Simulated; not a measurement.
# GeAsH3 (singlet): trial inputs and their diagnosis

2 inputs are run for GeAsH3 (singlet) as typed; the log has to tell whether the result can be used and what must change.

Method: the settings change from run to run; program: unnamed code, Gaussian basis.

27 further runs of the same task are left out: 17 that didn't finish, 10 set aside as unsound or not needed.

**1. What is computed**

The geometry is a PBE0/def2-TZVP stationary point (not a proven minimum) of the parent state, kept for this charge and spin. No spin-orbit coupling is included. The filled d shell of Ge, As may be among the frozen orbitals whatever the setting's name suggests; the logs give the count.

5 atoms, charge 0, spin multiplicity 1.

Atoms are counted from 1 here; the program's logs count them from 0.

Bond lengths: Ge1–As2 2.417 Å, Ge1–H3 1.540 Å, Ge1–H4 1.540 Å, Ge1–H5 1.540 Å. Angles: As2–Ge1–H3 110.3°, As2–Ge1–H4 110.3°, As2–Ge1–H5 110.3°, H3–Ge1–H4 108.7°, H3–Ge1–H5 108.7°, H4–Ge1–H5 108.7°.

**2. Attempt 1**

in.yaml

```yaml
crystal:
  periodic: [false, false, false]
  atoms:
    - {symbol: Ge, position_ang: [-1.191943, -0.008234, 0.002120]}
    - {symbol: As, position_ang: [1.225257, 0.008464, -0.002179]}
    - {symbol: H, position_ang: [-1.734783, 1.432476, 0.005020]}
    - {symbol: H, position_ang: [-1.717585, -0.735786, 1.252999]}
    - {symbol: H, position_ang: [-1.722058, -0.732435, -1.248816]}
basis:
  gaussian: {orbitals: cc-pVDZ}
magnetization: {spin_polarized: false}
hamiltonian: {pseudopotentials: {relativity: scalar}}
correlation: {method: caspt2, electrons: valence}
```

Run with:

```sh
$ dft run in.yaml --threads 1 --pin off --events-out ev --progress --plain --max-ram 2393MiB
```

What it wrote:

```text
Error: YAML parse error: error: line 13 column 23: unknown variant `caspt2`, expected one of mp2, rpa, ccsd, ccsd_t, bccd, bccd_t, ccsdt, ccsdt_q, ccsdt_q_b, ccsdtq, fci, sc_nevpt2, fic_nevpt4_sd, fic_mrcisd_q, fic_mrcisd_q_relaxed
  --> <input>:13:23
   |
11 | magnetization: {spin_polarized: false}
12 | hamiltonian: {pseudopotentials: {relativity: scalar}}
13 | correlation: {method: caspt2, electrons: valence}
   |                       ^ unknown variant `caspt2`, expected one of mp2, rpa, ccsd, ccsd_t, bccd, bccd_t, ccsdt, ccsdt_q, ccsdt_q_b, ccsdtq, fci, sc_nevpt2, fic_nevpt4_sd, fic_mrcisd_q, fic_mrcisd_q_relaxed
```

Run time: 0.06 s. Hardware: 1 thread of Intel Xeon at 2.50GHz, shared host.

Diagnosis: The run was refused. The method's name isn't one that the program knows. Fix: name one from the list in the message.

**3. Attempt 2**

in.yaml

```yaml
crystal:
  periodic: [false, false, false]
  atoms:
    - {symbol: Ge, position_ang: [-1.191943, -0.008234, 0.002120]}
    - {symbol: As, position_ang: [1.225257, 0.008464, -0.002179]}
    - {symbol: H, position_ang: [-1.734783, 1.432476, 0.005020]}
    - {symbol: H, position_ang: [-1.717585, -0.735786, 1.252999]}
    - {symbol: H, position_ang: [-1.722058, -0.732435, -1.248816]}
basis:
  gaussian: {orbitals: 6-31G, fitting: {mean_field: def2-universal-jkfit}}
correlation: {active_space: {window: {electrons: 2, orbitals: 2}, states: [{multiplicity: 1, weights: [1, 1, 1, 1, 1, 1, 1, 1, 1, 1, 1, 1, 1, 1, 1, 1, 1, 1, 1, 1, 1, 1, 1, 1, 1, 1, 1, 1, 1, 1]}]}}
```

The command is unchanged.

What it wrote:

```text
Functional definition: HF
  name "HF"
  cite "Fock, Z. Phys. 61, 126 (1930) doi:10.1007/BF01340294"
  parent pbe
  exchange = exact_x
  correlation = 0
586 factors; integrals over basis functions are off by at most 8.1e-2 eV
mean field evaluation 1: about -117295.1889 eV, gradient 9.5e0 eV
mean field evaluation 2: about -117295.6435 eV, gradient 3.2e0 eV
mean field evaluation 4: about -117295.6909 eV, gradient 1.9e-1 eV
mean field evaluation 8: about -117295.1177 eV, gradient 9.1e0 eV
mean field evaluation 16: about -117295.6925 eV, gradient 4.2e-5 eV
mean field -117295.69247940 eV, -4310.5371927421 hartree, gradient 1.3e-6 eV, S^2 0.000000; 5 other end points of the search recorded, 0 dependent functions left out
reference -117295.69247940 eV, -4310.5371927421 hartree; 34, 34 occupied and 30, 30 virtual orbitals, 586 factors
Error: 30 states are sought, and the space of determinants holds 3 states of this symmetry and spin
```

Run time: 12 s. Hardware: 1 thread of Intel Xeon at 2.50GHz, shared host.

**Diagnosis.** The run stopped with an error. The list of states asked for (weights, spin or count) can't be met. Fix: mend what the message names.

**4. Summary**

```tsv
attempt	level	ended	cause	time
1	'caspt2'/cc-pVDZ	refused	the method's name isn't one that the program knows	0.06 s
2	CASSCF(2,2)/6-31G	stopped by an error	the list of states asked for (weights, spin or count) can't be met	12 s
```

1 refused, 1 stopped by an error.
